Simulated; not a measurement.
**MgB2: a listed cell, distorted in several ways**

How do energy, forces, pressure and gap of MgB2 change under moves of single atoms, random distortions, swapped elements? Each case is one self-consistent run.

Computed with an electronic-structure code (DFT PBE, scalar-relativistic, plane waves, PAW, unless a step's input says otherwise).

1 further run of the same task is left out (set aside as unsound or not needed).

## (1) The system as given

Symmetry: P6/mmm, No. 191, hexagonal system. Conventional cell: a = 3.085 Å, b = 3.085 Å, c = 3.523 Å, α = 90.00°, β = 90.00°, γ = 120.00°. Mg (site symmetry 6/mmm) is surrounded by 12 B at 2.51 Å. Around B (site symmetry -6m2) lie 3 B at 1.78 Å and 6 Mg at 2.51 Å.

As a file:

```xyz
3
Lattice="3.0850 0.0000 0.0000 -1.5425 2.6717 0.0000 0.0000 0.0000 3.5230" Properties=species:S:1:pos:R:3 pbc="T T T"
Mg    0.0000    0.0000    0.0000
B     0.0000    1.7811    1.7615
B     1.5425    0.8906    1.7615
```

The structure comes from the Crystallography Open Database.

## (2) Random moves and strain, cell strained

The change: strain xx, yy, zz, yz, xz, xy = -3.7, -2.9, -2.9, -0.1, -0.1, +0.2 %; atoms moved by 0.06 Å root mean square, at most 0.07 Å.

Contents of input.yaml:

```yaml
crystal:
  lattice:
    - [2.9720279797, 0.0067561515, -0.0029616007]
    - [-1.480162991, 2.590217437, -0.0020191122]
    - [-0.00338208, -0.00461513, 3.42076254]
  atoms:
    - { symbol: Mg, position: [-0.0147487801, -0.0276304617, 0.0011013341] }
    - { symbol: B, position: [0.3301527215, 0.6701401249, 0.4949105876] }
    - { symbol: B, position: [0.6845960585, 0.3574903368, 0.5039880783] }
basis:
  ecutwfc: 420
kpoints:
  mp_grid: { grid: [14, 14, 10] }
hamiltonian:
  xc: pbe
scf:
  occupations: { method: gaussian, width: 0.1 }
output:
  forces: true
  stress: true
  eigenvalues: true
```

On the command line:

```console
> dft run input.yaml --threads 1 --pin off --max-ram 1331MiB --backend cpu --events-out ev --progress --plain --runs-dir out
```

Standard output:

```text
Warning: RAYON_NUM_THREADS=1 ignored (pool sized by the plan → 1); use --threads N
Engine: dft, x86_64-unknown-linux-gnu
Pseudopotentials: kind: paw
Pseudopotential: Mg, paw, valence charge 10, recommended cutoff 420 eV (normal), Mg.paw
Pseudopotential: B, paw, valence charge 3, recommended cutoff 420 eV (normal), B.paw
Functional definition: PBE
  parameter kappa = 0.804
  parameter beta = 0.06672455060314922
  exchange = pbe_x(kappa = kappa, mu = beta*pi^2/3)
  correlation = pbe_c(beta = beta)
Crystal: 3 atoms, lattice volume = 26.368 Å³
Basis set: ecut = 420 eV, 527 PW (Γ), exchange–correlation on 40×40×48 points (8 copies of the dense FFT grid, shifted against one another)
Bands: 12, of which v1, the nominal top of the filled ones, is band 8 counted from 1 (7 counted from 0)
Symmetry: 1 space group operations
Space group: P1 (ITA 1), of the structure as read, at distance tolerance 3.0e-5 Å
k-points: 984 of 1960 (time reversal used)
Non-local potential: Mg, projectors of the file, l = 0: 3, l = 1: 2, l = 2: 1
Non-local potential: B, projectors of the file, l = 0: 2, l = 1: 2, l = 2: 1
PAW form: soft (Blöchl's): semilocal exchange-correlation on the pseudo side does not see the compensation charge
PAW one-centre angular grid: Mg, 110 points (default); XC on 64 Gauss nodes
PAW one-centre angular grid: B, 110 points (default); XC on 64 Gauss nodes
Initial density: superposition of atomic densities (neutral atoms: chi_scale 0, normalization atom), corrected by the library's trained network
Initial wavefunctions: pseudopotential atomic-orbital guess
Functional: x = pbe(κ = 0.804, μ = 0.2195149727645171), c = pbe(β = 0.06672455060314922)
SCF iter   1: F=—  HF=-2235.841370 eV  |F-HF|=—  |Δ(HF+E_count)|=         —  Δρ=2.76e-3  dr2=1.64e-3  ethr=1.77e-3  ⟨swp⟩=5.0  Hψ=63762  notcnv=0
preconditioner: auto → none  [metal: Δε(μ)=0.009 eV  Ē_g=11.879 eV  σ=0.100 eV  W_gap=0.05  n_scr=8 (ndim 8)  ℏωp=20.5 eV  f_vac=0.000  D(μ)=0.71/eV (n_scr^D=2)  sad-step TF]
SCF iter   2: F=—  HF=-2235.841656 eV  |F-HF|=—  |Δ(HF+E_count)|=   2.86e-4  Δρ=1.64e-3  dr2=6.22e-4  ethr=1.03e-5  ⟨swp⟩=1.5  Hψ=21565  notcnv=0
SCF iter   3: F=—  HF=-2235.841539 eV  |F-HF|=—  |Δ(HF+E_count)|=   1.17e-4  Δρ=4.31e-4  dr2=2.13e-5  ethr=3.89e-6  ⟨swp⟩=2.5  Hψ=18162  notcnv=0
SCF iter   4: F=—  HF=-2235.841516 eV  |F-HF|=—  |Δ(HF+E_count)|=   2.32e-5  Δρ=1.33e-4  dr2=1.67e-6  ethr=1.33e-7  ⟨swp⟩=2.3  Hψ=17917  notcnv=0
SCF iter   5: F=—  HF=-2235.841515 eV  |F-HF|=—  |Δ(HF+E_count)|=   8.56e-7  Δρ=3.82e-5  dr2=3.15e-7  ethr=1.04e-8  ⟨swp⟩=2.3  Hψ=18687  notcnv=0
SCF iter   6: F=-2235.841515 eV  HF=-2235.841515 eV  |F-HF|=6.89e-8  |Δ(HF+E_count)|=   1.71e-7  Δρ=1.87e-5  dr2=4.08e-8  ethr=6.25e-10  ⟨swp⟩=5.5  Hψ=51603  notcnv=0
SCF 1 converged in 6 iterations: F = -2235.841515 eV  dr2 = 4.08e-8
SCF converged after 6 iterations
Free energy (F): -2235.841515 eV
Harris-Foulkes:  -2235.841515 eV  (|F-HF|=6.89e-8)
Internal energy: -2235.837906 eV  (E = F + TS)
E sigma→0 (E₀):  -2235.839710 eV
Entropy (-TS):   -0.003609 eV (-1.203 meV/atom)
Fermi energy:    10.320851 eV
--- Per-component energies (eV) ---
  E_band       = -275.912318
  E_kinetic    = 179.287660
  E_local      = -1478.673035  (includes V_loc(G=0)·N_el)
  E_nonlocal   = 118.648967
  E_hartree    = 526.774285
  E_xc         = -96.054532
  E_vxc        = -117.407677  (∫ρ·V_xc dr)
  E_paw        = -448.752953  (= ΣΔE_a)
  E_vpaw       = -31.321970  (= ΣTr[D̂ρ^β])
  E_aug_tail   = -0.000007  (compensation charges beyond the density's cutoff)
  E_ewald      = -1037.068290
  E_smearing   = -0.003609  (= −TS)
  E_closure    = 0.000000  (closes the sum)
  Σ components = -2235.841515   (vs F -2235.841515, Δ=0.00e0)
--- Forces (eV/Å), atoms counted from 1 ---
  atom   1  Mg     0.00195318     0.67040018    -0.04215914
  atom   2  B      0.38803501     0.13930109     0.34524346
  atom   3  B     -0.38999210    -0.80968595    -0.30308399
  max |Σ_I F_I| component: 1.53e-5 eV/Å
--- Stress (GPa, compression-positive) ---
       22.699551       0.648267       0.195370
        0.648267      15.790704       0.221263
        0.195370       0.221263      13.096847
  P = ⅓ Tr σ = 17.1957 GPa (171.957 kbar)
--- Band table (eV; the first three rows and the last of 984) ---
  k-point 0: bands = ["-64.6171", "-31.3601", "-31.3561", "-31.3519", "-2.6725", "7.1543", "10.3783", "11.1919", "12.1600", "16.5405", "17.6539", "19.5063"]
  k-point 1: bands = ["-64.6171", "-31.3600", "-31.3560", "-31.3530", "-2.5787", "6.4693", "10.4135", "11.2342", "13.0501", "16.5652", "17.6816", "19.4289"]
  k-point 2: bands = ["-64.6170", "-31.3598", "-31.3559", "-31.3557", "-2.3076", "5.1454", "10.5055", "11.3391", "14.9949", "16.6356", "17.7569", "19.2513"]
  k-point 983: bands = ["-64.6111", "-31.4157", "-31.3717", "-31.3530", "2.5990", "3.0899", "6.5686", "8.2975", "9.0221", "16.4992", "19.4865", "20.1276"]
```

Run time: 50 s. Hardware: 1 thread of an x86-64 CPU, shared host; peak memory 0.65 GiB.

## (3) One element swapped, cell strained: Mg → Ca, first probe

Against the listed cell: Ca takes all sites of Mg, and lengths are scaled by 1.068 as a first guess of the size; strain xx, yy, zz, yz, xz, xy = +0.2, +0.2, +0.2, +0.0, +0.0, +0.0 %.

Contents of input.yaml:

```yaml
crystal:
  lattice:
    - [3.3014479492, 0.0, 0.0]
    - [-1.6507239746, 2.8591377933, 0.0]
    - [0.0, 0.0, 3.7701777845]
  atoms:
    - { symbol: Ca, position: [0.0, 0.0, 0.0] }
    - { symbol: B, position: [0.3333333333, 0.6666666667, 0.5] }
    - { symbol: B, position: [0.6666666667, 0.3333333333, 0.5] }
basis:
  ecutwfc: 420
kpoints:
  mp_grid: { grid: [6, 6, 6] }
hamiltonian:
  xc: pbe
scf:
  occupations: { method: gaussian, width: 0.1 }
output:
  forces: true
  stress: true
  eigenvalues: true
```

On the command line:

```console
> dft run input.yaml --threads 1 --pin off --max-ram 1331MiB --backend cpu --events-out ev --progress --plain --runs-dir out
```

Standard output:

```text
Warning: RAYON_NUM_THREADS=1 ignored (pool sized by the plan → 1); use --threads N
[... 2 set-up lines as earlier in the session ...]
Pseudopotential: Ca, paw, valence charge 10, recommended cutoff 420 eV (normal), Ca.paw
[... 6 set-up lines as earlier in the session ...]
Crystal: 3 atoms, lattice volume = 35.588 Å³
Basis set: ecut = 420 eV, 709 PW (Γ), exchange–correlation on 48×48×54 points (8 copies of the dense FFT grid, shifted against one another)
Bands: 12, of which v1, the nominal top of the filled ones, is band 8 counted from 1 (7 counted from 0)
Symmetry: 24 space group operations
Space group: P6/mmm (ITA 191), of the structure as read, at distance tolerance 3.3e-5 Å
k-points: 28 of 216
Non-local potential: Ca, projectors of the file, l = 0: 3, l = 1: 2, l = 2: 2
[... 2 set-up lines as earlier in the session ...]
PAW one-centre angular grid: Ca, 110 points (default); XC on 64 Gauss nodes
[... 4 set-up lines as earlier in the session ...]
SCF iter   1: F=—  HF=-2128.939969 eV  |F-HF|=—  |Δ(HF+E_count)|=         —  Δρ=5.43e-3  dr2=2.65e-2  ethr=1.77e-3  ⟨swp⟩=6.0  Hψ=2271  notcnv=0
preconditioner: auto → none  [insulator: Δε(μ)=0.150 eV  Ē_g=15.468 eV  σ=0.100 eV  W_gap=0.70  n_scr=8 (ndim 8)  ℏωp=23.3 eV  f_vac=0.000  D(μ)=0.44/eV (n_scr^D=0)  ε∞_Penn≈3.3]
SCF iter   2: F=—  HF=-2128.933560 eV  |F-HF|=—  |Δ(HF+E_count)|=   6.41e-3  Δρ=2.44e-3  dr2=3.21e-3  ethr=1.66e-4  ⟨swp⟩=2.2  Hψ=733  notcnv=0  defer=2
SCF iter   3: F=—  HF=-2128.932589 eV  |F-HF|=—  |Δ(HF+E_count)|=   9.71e-4  Δρ=7.57e-4  dr2=1.44e-4  ethr=2.00e-5  ⟨swp⟩=2.2  Hψ=460  notcnv=0  defer=2
SCF iter   4: F=—  HF=-2128.932626 eV  |F-HF|=—  |Δ(HF+E_count)|=   3.73e-5  Δρ=1.67e-4  dr2=6.93e-6  ethr=8.97e-7  ⟨swp⟩=2.4  Hψ=507  notcnv=0  defer=2
SCF iter   5: F=—  HF=-2128.932635 eV  |F-HF|=—  |Δ(HF+E_count)|=   9.28e-6  Δρ=2.70e-5  dr2=3.22e-7  ethr=4.33e-8  ⟨swp⟩=2.1  Hψ=489  notcnv=0  defer=2
SCF iter   6: F=-2128.932636 eV  HF=-2128.932636 eV  |F-HF|=8.90e-10  |Δ(HF+E_count)|=   4.58e-8  Δρ=2.65e-6  dr2=3.35e-9  ethr=6.25e-10  ⟨swp⟩=5.3  Hψ=1657  notcnv=0
SCF 1 converged in 6 iterations: F = -2128.932636 eV  dr2 = 3.35e-9
SCF converged after 6 iterations
Free energy (F): -2128.932636 eV
Harris-Foulkes:  -2128.932636 eV  (|F-HF|=8.90e-10)
Internal energy: -2128.929929 eV  (E = F + TS)
E sigma→0 (E₀):  -2128.931282 eV
Entropy (-TS):   -0.002706 eV (-0.902 meV/atom)
Fermi energy:    9.429921 eV
--- Per-component energies (eV) ---
  E_band       = -78.545128
  E_kinetic    = 375.049123
  E_local      = -646.649299  (includes V_loc(G=0)·N_el)
  E_nonlocal   = 87.183497
  E_hartree    = 212.005902
  E_xc         = -201.894603
  E_vxc        = -248.134513  (∫ρ·V_xc dr)
  E_paw        = -1015.643645  (= ΣΔE_a)
  E_vpaw       = -70.005251  (= ΣTr[D̂ρ^β])
  E_aug_tail   = -0.000011  (compensation charges beyond the density's cutoff)
  E_ewald      = -938.980892
  E_smearing   = -0.002706  (= −TS)
  E_closure    = 0.000000  (closes the sum)
  Σ components = -2128.932636   (vs F -2128.932636, Δ=0.00e0)
--- Forces (eV/Å), atoms counted from 1 ---
  atom   1  Ca     0.00000000     0.00000000     0.00000000
  atom   2  B      0.00000000    -0.00000000     0.00000000
  atom   3  B      0.00000000     0.00000000     0.00000000
  max |Σ_I F_I| component: 9.86e-32 eV/Å
--- Stress (GPa, compression-positive) ---
       -4.339782      -0.000000       0.000000
        0.000000      -4.339782       0.000000
        0.000000       0.000000      18.041587
  P = ⅓ Tr σ = 3.1207 GPa (31.207 kbar)
--- Band table (eV; the first three rows and the last of 28) ---
  k-point 0: bands = ["-29.6834", "-10.7342", "-10.5398", "-10.5398", "-0.7761", "8.4813", "9.4407", "9.4407", "10.6170", "15.3250", "15.8213", "15.8213"]
  k-point 1: bands = ["-29.6804", "-10.8033", "-10.5361", "-10.5361", "-0.4940", "7.2851", "9.5960", "9.5960", "11.8555", "14.5232", "14.5232", "15.3371"]
  k-point 2: bands = ["-29.6743", "-10.9366", "-10.5287", "-10.5287", "0.1652", "5.7378", "9.9692", "9.9692", "13.5428", "13.5428", "13.5544", "14.3959"]
  k-point 27: bands = ["-29.5704", "-10.9743", "-10.9743", "-10.7532", "3.2486", "3.2486", "6.4112", "9.0916", "9.0916", "16.4321", "17.2608", "17.2608"]
```

Run time: 2 s. Hardware: 1 thread of an x86-64 CPU, shared host; peak memory 0.3 GiB.

## (4) One element swapped, cell strained: Mg → Ca

Edit input.yaml of step 3 so:

```diff
@@ -12,3 +12,3 @@
 kpoints:
-  mp_grid: { grid: [6, 6, 6] }
+  mp_grid: { grid: [15, 15, 12] }
 hamiltonian:
```

On the command line:

```console
> dft run input.yaml --threads 1 --pin off --max-ram 1331MiB --backend cpu --events-out ev --progress --plain --runs-dir out
```

Standard output:

```text
Warning: RAYON_NUM_THREADS=1 ignored (pool sized by the plan → 1); use --threads N
[... 9 set-up lines as earlier in the session ...]
Crystal: 3 atoms, lattice volume = 35.588 Å³
Basis set: ecut = 420 eV, 709 PW (Γ), exchange–correlation on 48×48×54 points (8 copies of the dense FFT grid, shifted against one another)
Bands: 12, of which v1, the nominal top of the filled ones, is band 8 counted from 1 (7 counted from 0)
[... 2 set-up lines as earlier in the session ...]
k-points: 189 of 2700
[... 8 set-up lines as earlier in the session ...]
SCF iter   1: F=—  HF=-2128.930787 eV  |F-HF|=—  |Δ(HF+E_count)|=         —  Δρ=4.80e-3  dr2=2.16e-2  ethr=1.77e-3  ⟨swp⟩=6.1  Hψ=15693  notcnv=0
preconditioner: auto → none  [metal: Δε(μ)=0.019 eV  Ē_g=15.457 eV  σ=0.100 eV  W_gap=0.11  n_scr=8 (ndim 8)  ℏωp=23.3 eV  f_vac=0.000  D(μ)=1.06/eV (n_scr^D=8)  sad-step TF]
SCF iter   2: F=—  HF=-2128.926797 eV  |F-HF|=—  |Δ(HF+E_count)|=   3.99e-3  Δρ=2.26e-3  dr2=4.62e-3  ethr=1.35e-4  ⟨swp⟩=1.0  Hψ=3780  notcnv=0
SCF iter   3: F=—  HF=-2128.925761 eV  |F-HF|=—  |Δ(HF+E_count)|=   1.04e-3  Δρ=6.41e-4  dr2=3.69e-4  ethr=2.89e-5  ⟨swp⟩=2.1  Hψ=3015  notcnv=0
SCF iter   4: F=—  HF=-2128.925673 eV  |F-HF|=—  |Δ(HF+E_count)|=   8.79e-5  Δρ=1.50e-4  dr2=6.63e-6  ethr=2.30e-6  ⟨swp⟩=2.7  Hψ=3491  notcnv=0
SCF iter   5: F=—  HF=-2128.925679 eV  |F-HF|=—  |Δ(HF+E_count)|=   5.79e-6  Δρ=3.68e-5  dr2=9.91e-7  ethr=4.14e-8  ⟨swp⟩=2.2  Hψ=3234  notcnv=0
SCF iter   6: F=—  HF=-2128.925679 eV  |F-HF|=—  |Δ(HF+E_count)|=   2.39e-7  Δρ=1.10e-5  dr2=1.13e-7  ethr=6.19e-9  ⟨swp⟩=2.0  Hψ=2700  notcnv=0
SCF iter   7: F=-2128.925679 eV  HF=-2128.925679 eV  |F-HF|=1.73e-11  |Δ(HF+E_count)|=   3.39e-8  Δρ=4.32e-7  dr2=8.02e-11  ethr=6.25e-10  ⟨swp⟩=4.1  Hψ=7012  notcnv=0
the search or the solves at the SCF's close seem to have found levels that the self-consistency loop had missed (the run counts 1). By its estimate they hold under 1e-12 electrons; where the run keeps them, the occupations were computed again with them
SCF 1 converged in 7 iterations: F = -2128.925679 eV  dr2 = 8.02e-11
SCF converged after 7 iterations
Free energy (F): -2128.925679 eV
Harris-Foulkes:  -2128.925679 eV  (|F-HF|=1.73e-11)
Internal energy: -2128.919941 eV  (E = F + TS)
E sigma→0 (E₀):  -2128.922810 eV
Entropy (-TS):   -0.005738 eV (-1.913 meV/atom)
Fermi energy:    9.378565 eV
--- Per-component energies (eV) ---
  E_band       = -78.495145
  E_kinetic    = 374.990802
  E_local      = -646.660731  (includes V_loc(G=0)·N_el)
  E_nonlocal   = 87.210893
  E_hartree    = 212.040281
  E_xc         = -201.876087
  E_vxc        = -248.111479  (∫ρ·V_xc dr)
  E_paw        = -1015.644196  (= ΣΔE_a)
  E_vpaw       = -70.005110  (= ΣTr[D̂ρ^β])
  E_aug_tail   = -0.000011  (compensation charges beyond the density's cutoff)
  E_ewald      = -938.980892
  E_smearing   = -0.005738  (= −TS)
  E_closure    = 0.000000  (closes the sum)
  Σ components = -2128.925679   (vs F -2128.925679, Δ=0.00e0)
--- Forces (eV/Å), atoms counted from 1 ---
  atom   1  Ca    -0.00000000     0.00000000     0.00000000
  atom   2  B      0.00000000    -0.00000000     0.00000000
  atom   3  B      0.00000000     0.00000000     0.00000000
  max |Σ_I F_I| component: 1.48e-16 eV/Å
--- Stress (GPa, compression-positive) ---
       -4.770345       0.000000       0.000000
        0.000000      -4.770345       0.000000
        0.000000       0.000000      18.781537
  P = ⅓ Tr σ = 3.0803 GPa (30.803 kbar)
--- Band table (eV; the first three rows and the last of 189) ---
  k-point 0: bands = ["-29.6632", "-10.7175", "-10.5193", "-10.5193", "-0.7928", "8.4746", "9.4228", "9.4228", "10.6298", "15.3159", "15.8320", "15.8320"]
  k-point 1: bands = ["-29.6624", "-10.7363", "-10.5183", "-10.5183", "-0.7193", "8.0702", "9.4625", "9.4625", "11.0443", "15.2264", "15.2264", "15.3436"]
  k-point 2: bands = ["-29.6602", "-10.7870", "-10.5156", "-10.5156", "-0.5106", "7.2838", "9.5769", "9.5769", "11.8639", "14.5185", "14.5185", "15.3487"]
  k-point 188: bands = ["-29.5501", "-10.9539", "-10.9539", "-10.7371", "3.2297", "3.2297", "6.3880", "9.0955", "9.0955", "16.4410", "17.2700", "17.2700"]
```

Run time: 12 s. Hardware: 1 thread of an x86-64 CPU, shared host; peak memory 0.38 GiB.

## (5) Random moves and strain, cell strained

Against the listed cell: strain xx, yy, zz, yz, xz, xy = +5.0, +4.2, +4.9, -0.1, -0.1, +0.3 %; atoms moved by 0.03 Å root mean square, at most 0.04 Å.

Contents of input.yaml:

```yaml
crystal:
  lattice:
    - [3.2396209409, 0.0093475521, -0.0015733504]
    - [-1.6117152529, 2.7795467455, -0.0011903747]
    - [-0.00179673, -0.00260702, 3.69604976]
  atoms:
    - { symbol: Mg, position: [-0.0008584897, -0.0073960705, 0.0045472609] }
    - { symbol: B, position: [0.3366300268, 0.6804107815, 0.4995799035] }
    - { symbol: B, position: [0.6642284629, 0.326985289, 0.4958728357] }
basis:
  ecutwfc: 420
kpoints:
  mp_grid: { grid: [14, 14, 10] }
hamiltonian:
  xc: pbe
scf:
  occupations: { method: gaussian, width: 0.1 }
output:
  forces: true
  stress: true
  eigenvalues: true
  populations: true
```

On the command line:

```console
> dft run input.yaml --threads 1 --pin off --max-ram 1331MiB --backend cpu --events-out ev --progress --plain --runs-dir out
```

Standard output:

```text
Warning: RAYON_NUM_THREADS=1 ignored (pool sized by the plan → 1); use --threads N
[... 9 set-up lines as earlier in the session ...]
Crystal: 3 atoms, lattice volume = 33.337 Å³
Basis set: ecut = 420 eV, 685 PW (Γ), exchange–correlation on 48×48×50 points (8 copies of the dense FFT grid, shifted against one another)
Bands: 12, of which v1, the nominal top of the filled ones, is band 8 counted from 1 (7 counted from 0)
[... 1 set-up line as earlier in the session ...]
Space group: P1 (ITA 1), of the structure as read, at distance tolerance 3.2e-5 Å
k-points: 984 of 1960 (time reversal used)
[... 8 set-up lines as earlier in the session ...]
SCF iter   1: F=—  HF=-2235.749734 eV  |F-HF|=—  |Δ(HF+E_count)|=         —  Δρ=2.19e-3  dr2=1.43e-3  ethr=1.77e-3  ⟨swp⟩=5.0  Hψ=61378  notcnv=0
preconditioner: auto → none  [metal: Δε(μ)=0.006 eV  Ē_g=10.128 eV  σ=0.100 eV  W_gap=0.03  n_scr=8 (ndim 8)  ℏωp=18.2 eV  f_vac=0.000  D(μ)=0.78/eV (n_scr^D=2)  sad-step TF]
SCF iter   2: F=—  HF=-2235.750328 eV  |F-HF|=—  |Δ(HF+E_count)|=   5.94e-4  Δρ=1.29e-3  dr2=5.38e-4  ethr=8.92e-6  ⟨swp⟩=2.4  Hψ=24823  notcnv=0
SCF iter   3: F=—  HF=-2235.750257 eV  |F-HF|=—  |Δ(HF+E_count)|=   7.16e-5  Δρ=2.90e-4  dr2=1.21e-5  ethr=3.37e-6  ⟨swp⟩=2.2  Hψ=15226  notcnv=0
SCF iter   4: F=—  HF=-2235.750271 eV  |F-HF|=—  |Δ(HF+E_count)|=   1.46e-5  Δρ=6.99e-5  dr2=6.48e-7  ethr=7.58e-8  ⟨swp⟩=2.2  Hψ=17672  notcnv=0
iter 5 did not close the SCF: its close was put off for the readings that it lacked (scf_convergence_deferred on its scf_iter line)
SCF iter   5: F=-2235.750271 eV  HF=-2235.750271 eV  |F-HF|=3.93e-8  |Δ(HF+E_count)|=   1.37e-7  Δρ=1.21e-5  dr2=6.38e-8  ethr=4.05e-9  ⟨swp⟩=2.0  Hψ=19328  notcnv=0
SCF iter   6: F=-2235.750271 eV  HF=-2235.750271 eV  |F-HF|=1.14e-8  |Δ(HF+E_count)|=   9.68e-9  Δρ=5.70e-6  dr2=1.40e-8  ethr=3.99e-10  ⟨swp⟩=2.4  Hψ=40347  notcnv=0
SCF 1 converged in 6 iterations: F = -2235.750271 eV  dr2 = 1.40e-8
SCF converged after 6 iterations
Free energy (F): -2235.750271 eV
Harris-Foulkes:  -2235.750271 eV  (|F-HF|=1.14e-8)
Internal energy: -2235.746323 eV  (E = F + TS)
E sigma→0 (E₀):  -2235.748297 eV
Entropy (-TS):   -0.003948 eV (-1.316 meV/atom)
Fermi energy:    7.766111 eV
--- Per-component energies (eV) ---
  E_band       = -317.204078
  E_kinetic    = 166.694509
  E_local      = -1582.727942  (includes V_loc(G=0)·N_el)
  E_nonlocal   = 117.647743
  E_hartree    = 562.890511
  E_xc         = -91.559167
  E_vxc        = -111.512099  (∫ρ·V_xc dr)
  E_paw        = -449.266118  (= ΣΔE_a)
  E_vpaw       = -33.088133  (= ΣTr[D̂ρ^β])
  E_aug_tail   = -0.000008  (compensation charges beyond the density's cutoff)
  E_ewald      = -959.425850
  E_smearing   = -0.003948  (= −TS)
  E_closure    = 0.000000  (closes the sum)
  Σ components = -2235.750271   (vs F -2235.750271, Δ=0.00e0)
--- Forces (eV/Å), atoms counted from 1 ---
  atom   1  Mg    -0.04277920     0.08512418    -0.08757704
  atom   2  B      0.03454558    -0.21320575    -0.06481332
  atom   3  B      0.00823432     0.12806570     0.15227907
  max |Σ_I F_I| component: 1.11e-4 eV/Å
--- Stress (GPa, compression-positive) ---
      -20.012159      -0.997271       0.063253
       -0.997271     -17.625697       0.012324
        0.063253       0.012324     -11.964609
  P = ⅓ Tr σ = -16.5342 GPa (-165.342 kbar)
--- Band table (eV; the first three rows and the last of 984) ---
  k-point 0: bands = ["-67.7636", "-34.5195", "-34.5163", "-34.4959", "-3.8179", "5.1096", "7.7709", "8.3808", "9.0568", "13.1131", "13.8640", "14.5482"]
  k-point 1: bands = ["-67.7636", "-34.5194", "-34.5162", "-34.4962", "-3.7424", "4.4733", "7.8012", "8.4105", "9.8720", "13.1435", "13.9009", "14.5770"]
  k-point 2: bands = ["-67.7636", "-34.5194", "-34.5162", "-34.4971", "-3.5260", "3.2943", "7.8737", "8.4893", "11.5942", "13.2261", "14.0041", "14.6587"]
  k-point 983: bands = ["-67.7619", "-34.5387", "-34.5243", "-34.4961", "0.4406", "1.4559", "4.5307", "5.9895", "6.7059", "12.5221", "15.2742", "15.8548"]
--- Löwdin populations: 3 sites ---
  site symbol       q [e]
     0     Mg      8.3786
     1      B      3.7684
     2      B      3.7687
  spilling = 0.005271 (of n_electrons = 16.000000)
```

It took 83 s on 1 thread of an x86-64 CPU, shared host; peak memory 0.73 GiB.

Site by site:

```csv
atom,Löwdin electrons
Mg1,8.38
B2,3.77
B3,3.77
```

[end of part 1 of 2]
